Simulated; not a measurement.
# SiO₂ with one O vacancy: a line through an energy map, part 2 of 3

Aim: follow the energy of SiO₂ with one O vacancy (11 atoms in the cell) along one coordinate, shift of O10 across the path, along a normal, with the other held at path of O10 from its site (0) to the vacancy (1), 2.625 Å = 0.125.

DFT PBEsol, scalar-relativistic, plane waves, PAW.

## (6) Grid point (0.125, 0.225 Å)

Input file input.yaml:

```yaml
crystal:
  lattice:
    - [5.0280710349, 0.0, 0.0]
    - [0.0, 5.0280710349, 0.0]
    - [0.0, 0.0, 7.008869821]
  atoms:
    - { symbol: Si, position: [0.2980688287, 0.2980688287, 0.0] }
    - { symbol: Si, position: [0.2019311713, 0.7980688287, 0.25] }
    - { symbol: Si, position: [0.7019311713, 0.7019311713, 0.5] }
    - { symbol: Si, position: [0.7980688287, 0.2019311713, 0.75] }
    - { symbol: O, position: [0.3980463861, 0.7395636057, 0.4283767504] }
    - { symbol: O, position: [0.7604363943, 0.8980463861, 0.6783767504] }
    - { symbol: O, position: [0.6019536139, 0.2604363943, 0.9283767504] }
    - { symbol: O, position: [0.7395636057, 0.3980463861, 0.5716232496] }
    - { symbol: O, position: [0.8980463861, 0.7604363943, 0.3216232496] }
    - { symbol: O, position: [0.2518744406, 0.5523329601, 0.1154132072] }
    - { symbol: O, position: [0.1019536139, 0.2395636057, 0.8216232496] }
basis:
  ecutwfc: 420
kpoints:
  mp_grid: { grid: [4, 4, 4] }
hamiltonian:
  xc: pbesol
  pseudopotentials: { kind: paw, paw: { folder: soft_1 } }
scf:
  occupations: { method: gaussian, width: 0.05 }
output:
  forces: true
  stress: true
  eigenvalues: true
  write_density: true
  write_potential: true
  elf: true
  volumetric_format: npy
```

Command:

```sh
$ dft run input.yaml --threads 4 --pin off --max-ram 8192MiB --backend cpu --events-out ev --progress --plain --runs-dir out
```

What it wrote:

```text
Warning: <dir> the record states the generating functional pbe (its physics header spells it `PBE`), which answers neither for hamiltonian.xc's functional nor for the pbesol family's — results may be inconsistent (PPs are generated against a specific XC)
Warning: <dir> the record states the generating functional pbe (its physics header spells it `PBE`), which answers neither for hamiltonian.xc's functional nor for the pbesol family's — results may be inconsistent (PPs are generated against a specific XC)
Warning: RAYON_NUM_THREADS=4 ignored (pool sized by the plan → 4); use --threads N
Engine: dft, aarch64-unknown-linux-gnu
Pseudopotentials: kind: paw
Pseudopotential: Si, paw, valence charge 4, recommended cutoff 420 eV (normal), <dir>
Pseudopotential: O, paw, valence charge 6, recommended cutoff 420 eV (normal), <dir>
Functional definition: PBEsol
  exchange = pbesol_x
  correlation = pbesol_c
Crystal: 11 atoms, lattice volume = 177.195 Å³
Basis set: ecut = 420 eV, 3491 PW (Γ), exchange–correlation on 72×72×96 points (8 copies of the dense FFT grid, shifted against one another)
Bands: 40, of which v1, the nominal top of the filled ones, is band 29 counted from 1 (28 counted from 0)
Symmetry: 1 space group operations
Space group: P1 (ITA 1), of the structure as read, at distance tolerance 5.6e-5 Å
k-points: 36 of 64 (time reversal used)
Non-local potential: Si, projectors of the file, l = 0: 2, l = 1: 2, l = 2: 1
Non-local potential: O, projectors of the file, l = 0: 2, l = 1: 2, l = 2: 1
PAW form: soft (Blöchl's): semilocal exchange-correlation on the pseudo side does not see the compensation charge
PAW frozen core: Si, regenerated for the run's functional, and the local potential with it (the file was generated under x = pbe(κ = 0.804, μ = 0.2195149727645171), c = pbe(β = 0.06672455060314922))
PAW frozen core: O, regenerated for the run's functional, and the local potential with it (the file was generated under x = pbe(κ = 0.804, μ = 0.2195149727645171), c = pbe(β = 0.06672455060314922))
PAW one-centre angular grid: Si, 110 points (default); XC on 64 Gauss nodes
PAW one-centre angular grid: O, 110 points (default); XC on 64 Gauss nodes
Initial density: superposition of atomic densities (chi_scale 0.1, normalization cell, long waves kept (reshape's long-wave potential 0.19 eV rms))
Initial wavefunctions: pseudopotential atomic-orbital guess
Functional: x = pbesol(κ = 0.804, μ = 0.12345679012345678), c = pbesol(β = 0.046)
SCF iter   1: F=—  HF=-6426.626361 eV  |F-HF|=—  |Δ(HF+E_count)|=         —  Δρ=1.06e-1  dr2=1.82e1  ethr=3.10e-3  ⟨swp⟩=6.9  Hψ=7392  notcnv=0  defer=43
preconditioner: auto → Resta (q_TF=auto, 2.265 Å⁻¹)  ε∞=2.6  [insulator: Δε(μ)=3.134 eV  Ē_g=16.854 eV  σ=0.050 eV  W_gap=1.00  n_scr=36 (ndim 8)  ℏωp=21.2 eV  f_vac=0.123  D(μ)=0.00/eV (n_scr^D=0)  ε∞_Penn≈2.6]
SCF iter   2: F=—  HF=-6421.783498 eV  |F-HF|=—  |Δ(HF+E_count)|=    4.84e0  Δρ=3.86e-2  dr2=1.19e0  ethr=3.10e-3  ⟨swp⟩=4.6  Hψ=3914  notcnv=0  defer=211
SCF iter   3: F=—  HF=-6421.625788 eV  |F-HF|=—  |Δ(HF+E_count)|=   1.58e-1  Δρ=1.79e-2  dr2=3.76e-1  ethr=2.05e-3  ⟨swp⟩=2.0  Hψ=1912  notcnv=0  defer=211
SCF iter   4: F=—  HF=-6421.607960 eV  |F-HF|=—  |Δ(HF+E_count)|=   1.78e-2  Δρ=2.19e-3  dr2=7.54e-3  ethr=6.48e-4  ⟨swp⟩=3.1  Hψ=2457  notcnv=0  defer=211
SCF iter   5: F=—  HF=-6421.614735 eV  |F-HF|=—  |Δ(HF+E_count)|=   6.77e-3  Δρ=1.74e-3  dr2=4.13e-3  ethr=1.30e-5  ⟨swp⟩=2.0  Hψ=2489  notcnv=0  defer=211
SCF iter   6: F=—  HF=-6421.615629 eV  |F-HF|=—  |Δ(HF+E_count)|=   8.94e-4  Δρ=2.51e-4  dr2=1.30e-4  ethr=7.12e-6  ⟨swp⟩=2.0  Hψ=2262  notcnv=0  defer=211
SCF iter   7: F=—  HF=-6421.615936 eV  |F-HF|=—  |Δ(HF+E_count)|=   3.08e-4  Δρ=8.04e-5  dr2=1.18e-5  ethr=2.24e-7  ⟨swp⟩=2.0  Hψ=2317  notcnv=0  defer=211
SCF iter   8: F=—  HF=-6421.616204 eV  |F-HF|=—  |Δ(HF+E_count)|=   2.67e-4  Δρ=5.60e-5  dr2=4.23e-6  ethr=2.03e-8  ⟨swp⟩=2.0  Hψ=2304  notcnv=0  defer=211
SCF iter   9: F=—  HF=-6421.616206 eV  |F-HF|=—  |Δ(HF+E_count)|=   1.88e-6  Δρ=1.29e-5  dr2=2.44e-7  ethr=7.30e-9  ⟨swp⟩=2.0  Hψ=2268  notcnv=0  defer=211
SCF iter  10: F=-6421.616206 eV  HF=-6421.616206 eV  |F-HF|=7.86e-8  |Δ(HF+E_count)|=   4.09e-7  Δρ=3.56e-6  dr2=2.32e-8  ethr=1.72e-10  ⟨swp⟩=21.0  Hψ=14067  notcnv=0
SCF 1 converged in 10 iterations: F = -6421.616206 eV  dr2 = 2.32e-8
SCF converged after 10 iterations
Free energy (F): -6421.616206 eV
Harris-Foulkes:  -6421.616206 eV  (|F-HF|=7.86e-8)
Internal energy: -6421.616206 eV  (E = F + TS)
E sigma→0 (E₀):  -6421.616206 eV
Fermi energy:    4.441255 eV
--- Per-component energies (eV) ---
  E_band       = -355.712074
  E_kinetic    = 1375.490073
  E_local      = -4257.857540  (includes V_loc(G=0)·N_el)
  E_nonlocal   = 458.397851
  E_hartree    = 1608.657107
  E_xc         = -720.422211
  E_vxc        = -828.555286  (∫ρ·V_xc dr)
  E_paw        = -3098.406598  (= ΣΔE_a)
  E_vpaw       = -320.508348  (= ΣTr[D̂ρ^β])
  E_aug_tail   = 0.005840  (compensation charges beyond the density's cutoff)
  E_ewald      = -1787.853988
  E_core_change = 0.373258  (= ΣΔE_core)
  E_smearing   = -0.000000  (= −TS)
  E_closure    = 0.000000  (closes the sum)
  Σ components = -6421.616206   (vs F -6421.616206, Δ=0.00e0)
--- Forces (eV/Å), atoms counted from 1 ---
  atom   1  Si     0.02689743    -4.98916906     0.28007960
  atom   2  Si     0.19055049     3.49078467    -0.30056742
  atom   3  Si    -0.13968183     0.14952056    -0.24594434
  atom   4  Si    -0.08557820    -0.10217085    -0.25801711
  atom   5  O      0.38113800     0.19909778     0.82447595
  atom   6  O      0.06304293     0.08780071     0.18772167
  atom   7  O      0.01985058     0.35837632     0.02813099
  atom   8  O      0.01888646    -0.10465794     0.10211905
  atom   9  O     -0.54659650     0.16587443     0.34485804
  atom  10  O      0.01374986     0.35884478    -0.81210673
  atom  11  O      0.05775362     0.38570302    -0.15073712
  max |Σ_I F_I| component: 1.29e-5 eV/Å
--- Stress (GPa, compression-positive) ---
        1.743412      -1.745662       0.025534
       -1.745663       1.322153       6.403779
        0.025539       6.403778       2.278373
  P = ⅓ Tr σ = 1.7813 GPa (17.813 kbar)
--- Band table (eV; the first three rows and the last of 36) ---
  k-point 0: bands = ["-18.6720", "-17.9316", "-17.7745", "-16.7700", "-16.7530", "-16.6273", "-16.4192", "-8.7769", "-6.9401", "-6.7361", "-5.1711", "-5.0318", "-4.8271", "-4.4328", "-2.6086", "-2.4574", "-2.2471", "-2.1110", "-1.8190", "-1.6000", "-1.3188", "-1.1884", "-0.9454", "-0.6390", "-0.4259", "0.0627", "0.1449", "0.4333", "1.7940", "7.0028", "7.0379", "8.6281", "9.2621", "9.3971", "9.8449", "10.2433", "10.3435", "10.8647", "11.0147", "11.8497"]
  k-point 1: bands = ["-18.6173", "-18.1832", "-17.5032", "-16.8465", "-16.7544", "-16.6273", "-16.4195", "-8.6299", "-7.5359", "-6.1663", "-5.2648", "-4.9844", "-4.8361", "-4.5116", "-2.6555", "-2.3950", "-2.2001", "-2.0544", "-1.7869", "-1.6479", "-1.3468", "-1.3039", "-0.9583", "-0.5752", "-0.3411", "0.0047", "0.1328", "0.3410", "1.9201", "6.4449", "7.6232", "8.6096", "9.1672", "9.6040", "9.9174", "10.1904", "10.3653", "10.8693", "11.0511", "11.3892"]
  k-point 2: bands = ["-18.4989", "-18.3914", "-17.2908", "-16.9725", "-16.7545", "-16.6273", "-16.4198", "-8.3375", "-8.0137", "-5.7487", "-5.4700", "-4.9189", "-4.8390", "-4.6124", "-2.6824", "-2.3268", "-2.1407", "-2.0762", "-1.7477", "-1.6321", "-1.4397", "-1.3400", "-1.0058", "-0.5137", "-0.2423", "-0.0210", "0.0914", "0.2272", "2.0482", "6.1741", "8.0319", "8.5302", "9.0754", "9.4939", "10.1412", "10.3766", "10.6053", "10.7054", "10.8209", "11.2446"]
  k-point 35: bands = ["-18.2386", "-17.8747", "-17.7141", "-17.3170", "-16.7729", "-16.7485", "-16.5767", "-7.7317", "-6.8950", "-6.7390", "-5.7896", "-4.7426", "-4.5306", "-4.3508", "-3.0343", "-2.5764", "-2.2606", "-2.0356", "-1.8690", "-1.7041", "-1.4122", "-1.3686", "-0.8622", "-0.8020", "-0.5283", "-0.2254", "-0.1270", "-0.0489", "2.9966", "6.1833", "7.8262", "8.2063", "9.1976", "9.8911", "9.9790", "10.2238", "10.4429", "10.5078", "11.0419", "11.1771"]
```

It took 8.2 s on 4 threads of Arm Neoverse V2, shared host; peak memory 0.52 GiB.

Density in a lattice plane of the grid's cell (edges 5.03 and 7.01 Å, at 0.240 of the third edge), which holds O.

Ten even steps from ' ' (0.00 e/Å³) to '@' (7.58 e/Å³):
```
                ..--##@@**::        
..::--::..      ..--**%%++::        
--##@@++::        ..::--::..      ..
--##@@**::                        ..
..----::                          ..
                                    
                                    
                          ....      
                                    
                                    
                                    
                                    
                                    
                                    
                                    
                                    
                                    
                                    
                                    
                  ..::--::          
```
Columns run along the first of these edges and rows up along the second, over one cell in 18 and 20 even steps from the bottom left corner. Atoms in the plane (fractional): O at (0.60, 0.93), O at (0.10, 0.82).

ELF in the same plane.

Ten even steps from '0' (0.00) to '9' (0.85):
```
578852159965897202
899995258975897226
965897226899995259
965897202678852159
999997200133212238
688885100012333213
134542000024677531
000100000146788752
000000000246888753
000000000146788752
000000000024566431
000000000001222100
000000000000000000
000111100000000000
011222221000000000
013445442100000000
124677753100100000
135677643234541000
124444324678875100
234323237999996200
```
Columns run along the first of these edges and rows up along the second, over one cell in 18 and 20 even steps from the bottom left corner. Atoms in the plane (fractional): O at (0.60, 0.93), O at (0.10, 0.82).

Both are smooth fields of the valence electrons: close to the nuclei they are not physical.

The highest ELF values outside the cores: 0.99 on the Si–Si line, 1.0 Å from Si; 0.86 beside O, off the lines to its neighbours, 0.7 Å from O; 0.85 on the O–Si line, 0.7 Å from O.

## (7) Point (0.125, 0.450 Å)

input.yaml, as its differences from that of step 6:

```diff
@@ -15,3 +15,3 @@
     - { symbol: O, position: [0.8980463861, 0.7604363943, 0.3216232496] }
-    - { symbol: O, position: [0.2518744406, 0.5523329601, 0.1154132072] }
+    - { symbol: O, position: [0.2459215855, 0.5652123063, 0.1458589772] }
     - { symbol: O, position: [0.1019536139, 0.2395636057, 0.8216232496] }
```

Command:

```sh
$ dft run input.yaml --threads 4 --pin off --max-ram 8192MiB --backend cpu --events-out ev --progress --plain --runs-dir out
```

What it wrote, shortened:

```text
[...]
SCF converged after 10 iterations
Free energy (F): -6419.965978 eV
[...]
E sigma→0 (E₀):  -6419.965978 eV
Fermi energy:    4.412360 eV
[...]
--- Forces (eV/Å), atoms counted from 1 ---
  atom   1  Si    -0.74559315    -1.91052652     3.35018280
  atom   2  Si    -1.54227363    11.89167161     5.55186833
  atom   3  Si    -0.32540822     0.33795134    -0.66955419
  atom   4  Si    -0.20738797    -0.14208801    -0.69360624
  atom   5  O      0.81913676     0.80490723     1.68881337
  atom   6  O      0.15738830     0.25817092     0.47964006
  atom   7  O     -0.18425349     0.73561737     0.19920957
  atom   8  O      0.04658549    -0.20851228     0.26577693
[...]
--- Stress (GPa, compression-positive) ---
        2.665911      -2.710261      -0.288171
       -2.710262       6.181791       9.808657
       -0.288166       9.808658       4.830659
  P = ⅓ Tr σ = 4.5595 GPa (45.595 kbar)
--- Band table (eV; the first three rows and the last of 36) ---
[...]
```

Wall time 8.5 s (4 threads of Arm Neoverse V2, shared host); peak memory 0.53 GiB.

## (8) Grid point (0.125, 0.675 Å)

input.yaml, as its differences from that of step 7:

```diff
@@ -15,3 +15,3 @@
     - { symbol: O, position: [0.8980463861, 0.7604363943, 0.3216232496] }
-    - { symbol: O, position: [0.2459215855, 0.5652123063, 0.1458589772] }
+    - { symbol: O, position: [0.2399687304, 0.5780916525, 0.1763047473] }
     - { symbol: O, position: [0.1019536139, 0.2395636057, 0.8216232496] }
```

Command:

```sh
$ dft run input.yaml --threads 4 --pin off --max-ram 8192MiB --backend cpu --events-out ev --progress --plain --runs-dir out
```

What it wrote, shortened:

```text
[...]
SCF converged after 10 iterations
Free energy (F): -6414.667448 eV
[...]
E sigma→0 (E₀):  -6414.667448 eV
Fermi energy:    4.208645 eV
[...]
--- Forces (eV/Å), atoms counted from 1 ---
  atom   1  Si    -0.93433487    -1.86125275     4.29110612
  atom   2  Si    -5.39146429    33.62468648    15.22589161
  atom   3  Si    -0.53335269     0.54841068    -1.02542798
[...]
  atom   5  O      1.55264630     1.71037655     3.07764961
  atom   6  O      0.25877940     0.41433426     0.76122213
  atom   7  O     -0.29975739     0.96604560     0.33434407
  atom   8  O      0.07275395    -0.30127600     0.40003704
[...]
--- Stress (GPa, compression-positive) ---
        4.829712      -6.200314      -0.986759
       -6.200311      27.644143      18.947516
       -0.986751      18.947514       8.886207
  P = ⅓ Tr σ = 13.7867 GPa (137.867 kbar)
--- Band table (eV; the first three rows and the last of 36) ---
[...]
```

It took 8.3 s on 4 threads of Arm Neoverse V2, shared host; peak memory 0.52 GiB.

(Part 2 of 3 ends here.)
